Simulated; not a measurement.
# AlGeH5 (singlet): B2PLYP, RKS PBE0, RPA-PBE over a scan of the distance Al2–H7, cc-pVDZ, part 2 of 3

Gaussian basis; cc-pVDZ, all electrons in the functionals, frozen cores in the correlation of double hybrids and RPA. The steps go on from the part before.

## 10. B2PLYP, 3.480 Å

Contents of in.yaml:

```yaml
crystal:
  periodic: [false, false, false]
  atoms:
    - {symbol: Ge, position_ang: [0.000000, 0.016765, 0.694339]}
    - {symbol: Al, position_ang: [0.000000, 0.016891, -1.784374]}
    - {symbol: H, position_ang: [0.000000, 1.424891, 1.319273]}
    - {symbol: H, position_ang: [1.232737, -0.722885, 1.255410]}
    - {symbol: H, position_ang: [-1.232737, -0.722885, 1.255410]}
    - {symbol: H, position_ang: [0.000000, 1.374041, -2.608403]}
    - {symbol: H, position_ang: [0.000000, -3.013515, -3.495233]}
basis:
  gaussian: {orbitals: cc-pVDZ}
magnetization: {spin_polarized: true, initial_magnetization: 0}
hamiltonian: {xc: {name: B2PLYP}}
correlation: {electrons: outside_noble_gas}
```

Launch:

```sh
dft run in.yaml --threads 1 --pin off --events-out ev --progress --plain --max-ram 2393MiB
```

The program printed, shortened:

```text
Functional definition: B2PLYP
  name "B2PLYP"
  cite "Grimme, J. Chem. Phys. 124, 034108 (2006) doi:10.1063/1.2148954"
  cite "Becke, Phys. Rev. A 38, 3098 (1988) doi:10.1103/PhysRevA.38.3098"
  cite "Lee, Yang & Parr, Phys. Rev. B 37, 785 (1988) doi:10.1103/PhysRevB.37.785"
[...]
722 factors; integrals over basis functions are off by at most 1.0e-3 eV
[...]
mean field -63175.16290885 eV, -2321.6444152368 hartree, gradient 2.3e-6 eV, S^2 0.878633; 5 other end points of the search recorded, 0 dependent functions left out
19 core orbitals not correlated: weight in the atoms' cores, before any rotation towards them, 0.999 or more for the frozen orbitals, at most 0.001 for the correlated occupied ones
reference -63175.16310236 eV, -2321.6444223482 hartree; 6, 6 occupied and 45, 45 virtual orbitals, 722 factors
second order -5.20229051 eV of doubles, -0.00000000 eV of singles
Total energy: -63176.56772080 eV, -2321.6960411237 hartree
```

It took 13 s on 1 thread of Arm Neoverse V2, shared host.

From the report: ⟨S²⟩ of the determinant 0.879 (pure singlet: 0.00). The determinant is far from a pure spin state, so its energy mixes those of several spin states (harmless only where they are near-degenerate, as at dissociation).

From 1.588 Å: +78.3 kcal/mol.

## 11. B2PLYP, 4.222 Å

Contents of in.yaml:

```yaml
crystal:
  periodic: [false, false, false]
  atoms:
    - {symbol: Ge, position_ang: [0.000000, 0.022987, 0.697852]}
    - {symbol: Al, position_ang: [0.000000, 0.023113, -1.780861]}
    - {symbol: H, position_ang: [0.000000, 1.431113, 1.322786]}
    - {symbol: H, position_ang: [1.232737, -0.716663, 1.258923]}
    - {symbol: H, position_ang: [-1.232737, -0.716663, 1.258923]}
    - {symbol: H, position_ang: [0.000000, 1.380263, -2.604890]}
    - {symbol: H, position_ang: [0.000000, -3.653431, -3.856507]}
basis:
  gaussian: {orbitals: cc-pVDZ}
magnetization: {spin_polarized: true, initial_magnetization: 0}
hamiltonian: {xc: {name: B2PLYP}}
correlation: {electrons: outside_noble_gas}
```

Same command.

The program printed, shortened:

```text
Functional definition: B2PLYP
  name "B2PLYP"
  cite "Grimme, J. Chem. Phys. 124, 034108 (2006) doi:10.1063/1.2148954"
  cite "Becke, Phys. Rev. A 38, 3098 (1988) doi:10.1103/PhysRevA.38.3098"
  cite "Lee, Yang & Parr, Phys. Rev. B 37, 785 (1988) doi:10.1103/PhysRevB.37.785"
[...]
722 factors; integrals over basis functions are off by at most 1.0e-3 eV
[...]
mean field -63175.03842789 eV, -2321.6398406459 hartree, gradient 6.9e-6 eV, S^2 0.983673; 6 other end points of the search recorded, 0 dependent functions left out
19 core orbitals not correlated: weight in the atoms' cores, before any rotation towards them, 0.999 or more for the frozen orbitals, at most 0.001 for the correlated occupied ones
reference -63175.03862968 eV, -2321.6398480616 hartree; 6, 6 occupied and 45, 45 virtual orbitals, 722 factors
second order -5.14225128 eV of doubles, -0.00000000 eV of singles
Total energy: -63176.42703753 eV, -2321.6908711088 hartree
```

Run time: 14 s. Hardware: 1 thread of Arm Neoverse V2, shared host.

From the report: ⟨S²⟩ of the determinant 0.984 (pure singlet: 0.00). The determinant is far from a pure spin state, so its energy mixes those of several spin states (harmless only where they are near-degenerate, as at dissociation).

From 1.588 Å: +81.6 kcal/mol.

## 12. B2PLYP, 5.442 Å

Contents of in.yaml:

```yaml
crystal:
  periodic: [false, false, false]
  atoms:
    - {symbol: Ge, position_ang: [0.000000, 0.033219, 0.703628]}
    - {symbol: Al, position_ang: [0.000000, 0.033345, -1.775085]}
    - {symbol: H, position_ang: [0.000000, 1.441345, 1.328562]}
    - {symbol: H, position_ang: [1.232737, -0.706431, 1.264699]}
    - {symbol: H, position_ang: [-1.232737, -0.706431, 1.264699]}
    - {symbol: H, position_ang: [0.000000, 1.390495, -2.599114]}
    - {symbol: H, position_ang: [0.000000, -4.705583, -4.450515]}
basis:
  gaussian: {orbitals: cc-pVDZ}
magnetization: {spin_polarized: true, initial_magnetization: 0}
hamiltonian: {xc: {name: B2PLYP}}
correlation: {electrons: outside_noble_gas}
```

Same command.

The program printed, shortened:

```text
Functional definition: B2PLYP
  name "B2PLYP"
  cite "Grimme, J. Chem. Phys. 124, 034108 (2006) doi:10.1063/1.2148954"
  cite "Becke, Phys. Rev. A 38, 3098 (1988) doi:10.1103/PhysRevA.38.3098"
  cite "Lee, Yang & Parr, Phys. Rev. B 37, 785 (1988) doi:10.1103/PhysRevB.37.785"
[...]
722 factors; integrals over basis functions are off by at most 1.0e-3 eV
[...]
mean field -63175.00972114 eV, -2321.6387856923 hartree, gradient 1.1e-6 eV, S^2 1.002734; 6 other end points of the search recorded, 0 dependent functions left out
19 core orbitals not correlated: weight in the atoms' cores, before any rotation towards them, 0.999 or more for the frozen orbitals, at most 0.001 for the correlated occupied ones
reference -63175.00994248 eV, -2321.6387938266 hartree; 6, 6 occupied and 45, 45 virtual orbitals, 722 factors
second order -5.13235216 eV of doubles, -0.00000000 eV of singles
Total energy: -63176.39567757 eV, -2321.6897186516 hartree
```

Run time: 12 s. Hardware: 1 thread of Arm Neoverse V2, shared host.

From the report: ⟨S²⟩ of the determinant 1.003 (pure singlet: 0.00). The determinant is far from a pure spin state, so its energy mixes those of several spin states (harmless only where they are near-degenerate, as at dissociation).

From 1.588 Å: +82.3 kcal/mol.

## 13. RKS PBE0, 2.584 Å

Contents of in.yaml:

```yaml
crystal:
  periodic: [false, false, false]
  atoms:
    - {symbol: Ge, position_ang: [0.000000, 0.009251, 0.690096]}
    - {symbol: Al, position_ang: [0.000000, 0.009377, -1.788617]}
    - {symbol: H, position_ang: [0.000000, 1.417377, 1.315030]}
    - {symbol: H, position_ang: [1.232737, -0.730399, 1.251167]}
    - {symbol: H, position_ang: [-1.232737, -0.730399, 1.251167]}
    - {symbol: H, position_ang: [0.000000, 1.366527, -2.612646]}
    - {symbol: H, position_ang: [0.000000, -2.240787, -3.058979]}
basis:
  gaussian: {orbitals: cc-pVDZ}
hamiltonian: {xc: {name: PBE0}}
```

Launched as before.

The program printed, shortened:

```text
Functional definition: PBE0
  name "PBE0"
  cite "Adamo & Barone, J. Chem. Phys. 110, 6158 (1999) doi:10.1063/1.478522"
  cite "Perdew, Burke & Ernzerhof, Phys. Rev. Lett. 77, 3865 (1996) doi:10.1103/PhysRevLett.77.3865"
  parent pbe
[...]
721 factors; integrals over basis functions are off by at most 1.0e-3 eV
[...]
mean field -63182.42045055 eV, -2321.9111249750 hartree, gradient 3.6e-5 eV, S^2 0.000000; 0 other end points of the search recorded, 0 dependent functions left out
reference -63182.42048376 eV, -2321.9111261955 hartree; 25, 25 occupied and 45, 45 virtual orbitals, 721 factors
Total energy: -63182.42048376 eV, -2321.9111261955 hartree
```

It took 2.2 s on 1 thread of Arm Neoverse V2, shared host.

## 14. RKS PBE0, 2.981 Å

Contents of in.yaml:

```yaml
crystal:
  periodic: [false, false, false]
  atoms:
    - {symbol: Ge, position_ang: [0.000000, 0.012580, 0.691976]}
    - {symbol: Al, position_ang: [0.000000, 0.012706, -1.786737]}
    - {symbol: H, position_ang: [0.000000, 1.420706, 1.316910]}
    - {symbol: H, position_ang: [1.232737, -0.727070, 1.253047]}
    - {symbol: H, position_ang: [-1.232737, -0.727070, 1.253047]}
    - {symbol: H, position_ang: [0.000000, 1.369856, -2.610766]}
    - {symbol: H, position_ang: [0.000000, -2.583168, -3.252275]}
basis:
  gaussian: {orbitals: cc-pVDZ}
hamiltonian: {xc: {name: PBE0}}
```

Launched as before.

The program printed, shortened:

```text
Functional definition: PBE0
  name "PBE0"
  cite "Adamo & Barone, J. Chem. Phys. 110, 6158 (1999) doi:10.1063/1.478522"
  cite "Perdew, Burke & Ernzerhof, Phys. Rev. Lett. 77, 3865 (1996) doi:10.1103/PhysRevLett.77.3865"
  parent pbe
[...]
721 factors; integrals over basis functions are off by at most 1.0e-3 eV
[...]
mean field -63181.53235203 eV, -2321.8784879563 hartree, gradient 1.2e-5 eV, S^2 0.000000; 0 other end points of the search recorded, 0 dependent functions left out
reference -63181.53238620 eV, -2321.8784892122 hartree; 25, 25 occupied and 45, 45 virtual orbitals, 721 factors
Total energy: -63181.53238620 eV, -2321.8784892122 hartree
```

It took 2.2 s on 1 thread of Arm Neoverse V2, shared host.

## 15. RKS PBE0, 3.480 Å

Contents of in.yaml:

```yaml
crystal:
  periodic: [false, false, false]
  atoms:
    - {symbol: Ge, position_ang: [0.000000, 0.016765, 0.694339]}
    - {symbol: Al, position_ang: [0.000000, 0.016891, -1.784374]}
    - {symbol: H, position_ang: [0.000000, 1.424891, 1.319273]}
    - {symbol: H, position_ang: [1.232737, -0.722885, 1.255410]}
    - {symbol: H, position_ang: [-1.232737, -0.722885, 1.255410]}
    - {symbol: H, position_ang: [0.000000, 1.374041, -2.608403]}
    - {symbol: H, position_ang: [0.000000, -3.013515, -3.495233]}
basis:
  gaussian: {orbitals: cc-pVDZ}
hamiltonian: {xc: {name: PBE0}}
```

Same command.

The program printed, shortened:

```text
Functional definition: PBE0
  name "PBE0"
  cite "Adamo & Barone, J. Chem. Phys. 110, 6158 (1999) doi:10.1063/1.478522"
  cite "Perdew, Burke & Ernzerhof, Phys. Rev. Lett. 77, 3865 (1996) doi:10.1103/PhysRevLett.77.3865"
  parent pbe
[...]
722 factors; integrals over basis functions are off by at most 1.0e-3 eV
[...]
mean field -63180.68822105 eV, -2321.8474667150 hartree, gradient 4.2e-6 eV, S^2 0.000000; 0 other end points of the search recorded, 0 dependent functions left out
reference -63180.68825551 eV, -2321.8474679814 hartree; 25, 25 occupied and 45, 45 virtual orbitals, 722 factors
Total energy: -63180.68825551 eV, -2321.8474679814 hartree
```

Run time: 2.3 s. Hardware: 1 thread of Arm Neoverse V2, shared host.

## 16. RKS PBE0, 4.222 Å

Contents of in.yaml:

```yaml
crystal:
  periodic: [false, false, false]
  atoms:
    - {symbol: Ge, position_ang: [0.000000, 0.022987, 0.697852]}
    - {symbol: Al, position_ang: [0.000000, 0.023113, -1.780861]}
    - {symbol: H, position_ang: [0.000000, 1.431113, 1.322786]}
    - {symbol: H, position_ang: [1.232737, -0.716663, 1.258923]}
    - {symbol: H, position_ang: [-1.232737, -0.716663, 1.258923]}
    - {symbol: H, position_ang: [0.000000, 1.380263, -2.604890]}
    - {symbol: H, position_ang: [0.000000, -3.653431, -3.856507]}
basis:
  gaussian: {orbitals: cc-pVDZ}
hamiltonian: {xc: {name: PBE0}}
```

Same command.

The program printed, shortened:

```text
Functional definition: PBE0
  name "PBE0"
  cite "Adamo & Barone, J. Chem. Phys. 110, 6158 (1999) doi:10.1063/1.478522"
  cite "Perdew, Burke & Ernzerhof, Phys. Rev. Lett. 77, 3865 (1996) doi:10.1103/PhysRevLett.77.3865"
  parent pbe
[...]
722 factors; integrals over basis functions are off by at most 1.0e-3 eV
[...]
mean field -63179.89220212 eV, -2321.8182135588 hartree, gradient 6.4e-5 eV, S^2 0.000000; 0 other end points of the search recorded, 0 dependent functions left out
reference -63179.89223762 eV, -2321.8182148635 hartree; 25, 25 occupied and 45, 45 virtual orbitals, 722 factors
Total energy: -63179.89223762 eV, -2321.8182148635 hartree
```

Run time: 2.3 s. Hardware: 1 thread of Arm Neoverse V2, shared host.

## 17. RKS PBE0, 5.442 Å

Contents of in.yaml:

```yaml
crystal:
  periodic: [false, false, false]
  atoms:
    - {symbol: Ge, position_ang: [0.000000, 0.033219, 0.703628]}
    - {symbol: Al, position_ang: [0.000000, 0.033345, -1.775085]}
    - {symbol: H, position_ang: [0.000000, 1.441345, 1.328562]}
    - {symbol: H, position_ang: [1.232737, -0.706431, 1.264699]}
    - {symbol: H, position_ang: [-1.232737, -0.706431, 1.264699]}
    - {symbol: H, position_ang: [0.000000, 1.390495, -2.599114]}
    - {symbol: H, position_ang: [0.000000, -4.705583, -4.450515]}
basis:
  gaussian: {orbitals: cc-pVDZ}
hamiltonian: {xc: {name: PBE0}}
```

The command is unchanged.

The program printed, shortened:

```text
Functional definition: PBE0
  name "PBE0"
  cite "Adamo & Barone, J. Chem. Phys. 110, 6158 (1999) doi:10.1063/1.478522"
  cite "Perdew, Burke & Ernzerhof, Phys. Rev. Lett. 77, 3865 (1996) doi:10.1103/PhysRevLett.77.3865"
  parent pbe
[...]
722 factors; integrals over basis functions are off by at most 1.0e-3 eV
[...]
mean field -63179.29445705 eV, -2321.7962468328 hartree, gradient 8.2e-6 eV, S^2 0.000000; 0 other end points of the search recorded, 0 dependent functions left out
reference -63179.29449553 eV, -2321.7962482467 hartree; 25, 25 occupied and 45, 45 virtual orbitals, 722 factors
Total energy: -63179.29449553 eV, -2321.7962482467 hartree
```

It took 2.5 s on 1 thread of Arm Neoverse V2, shared host.

## 18. RPA-PBE, 1.301 Å

Contents of in.yaml:

```yaml
crystal:
  periodic: [false, false, false]
  atoms:
    - {symbol: Ge, position_ang: [0.000000, -0.001509, 0.684022]}
    - {symbol: Al, position_ang: [0.000000, -0.001383, -1.794691]}
    - {symbol: H, position_ang: [0.000000, 1.406617, 1.308956]}
    - {symbol: H, position_ang: [1.232737, -0.741159, 1.245093]}
    - {symbol: H, position_ang: [-1.232737, -0.741159, 1.245093]}
    - {symbol: H, position_ang: [0.000000, 1.355767, -2.618720]}
    - {symbol: H, position_ang: [0.000000, -1.134302, -2.434297]}
basis:
  gaussian: {orbitals: cc-pVDZ}
hamiltonian: {xc: {name: PBE}}
correlation: {method: rpa, electrons: outside_noble_gas}
```

Launched as before.

The program printed, shortened:

```text
Functional definition: PBE
  name "PBE"
  cite "Perdew, Burke & Ernzerhof, Phys. Rev. Lett. 77, 3865 (1996) doi:10.1103/PhysRevLett.77.3865"
  parent pbe
[...]
721 factors; integrals over basis functions are off by at most 9.8e-4 eV
[...]
mean field -63181.29016724 eV, -2321.8695878293 hartree, gradient 3.8e-6 eV, S^2 0.000000; 0 other end points of the search recorded, 0 dependent functions left out
19 core orbitals not correlated: weight in the atoms' cores, before any rotation towards them, 0.998 or more for the frozen orbitals, at most 0.001 for the correlated occupied ones
reference -63132.53170437 eV, -2320.0777473685 hartree; 6, 6 occupied and 45, 45 virtual orbitals, 721 factors
Total energy: -63142.61165568 eV, -2320.4481787467 hartree
```

It took 2.7 s on 1 thread of Arm Neoverse V2, shared host.

## 19. RPA-PBE, 1.458 Å

Contents of in.yaml:

```yaml
crystal:
  periodic: [false, false, false]
  atoms:
    - {symbol: Ge, position_ang: [0.000000, -0.000192, 0.684765]}
    - {symbol: Al, position_ang: [0.000000, -0.000066, -1.793948]}
    - {symbol: H, position_ang: [0.000000, 1.407934, 1.309699]}
    - {symbol: H, position_ang: [1.232737, -0.739842, 1.245836]}
    - {symbol: H, position_ang: [-1.232737, -0.739842, 1.245836]}
    - {symbol: H, position_ang: [0.000000, 1.357084, -2.617977]}
    - {symbol: H, position_ang: [0.000000, -1.269702, -2.510739]}
basis:
  gaussian: {orbitals: cc-pVDZ}
hamiltonian: {xc: {name: PBE}}
correlation: {method: rpa, electrons: outside_noble_gas}
```

Same command.

The program printed, shortened:

```text
Functional definition: PBE
  name "PBE"
  cite "Perdew, Burke & Ernzerhof, Phys. Rev. Lett. 77, 3865 (1996) doi:10.1103/PhysRevLett.77.3865"
  parent pbe
[...]
721 factors; integrals over basis functions are off by at most 9.8e-4 eV
[...]
mean field -63181.99563381 eV, -2321.8955132478 hartree, gradient 7.0e-7 eV, S^2 0.000000; 0 other end points of the search recorded, 0 dependent functions left out
19 core orbitals not correlated: weight in the atoms' cores, before any rotation towards them, 0.998 or more for the frozen orbitals, at most 0.001 for the correlated occupied ones
reference -63133.22571920 eV, -2320.1032519431 hartree; 6, 6 occupied and 45, 45 virtual orbitals, 721 factors
Total energy: -63143.30385229 eV, -2320.4736165029 hartree
```

Wall time 2.7 s (1 thread of Arm Neoverse V2, shared host).

[end of part 2 of 3]
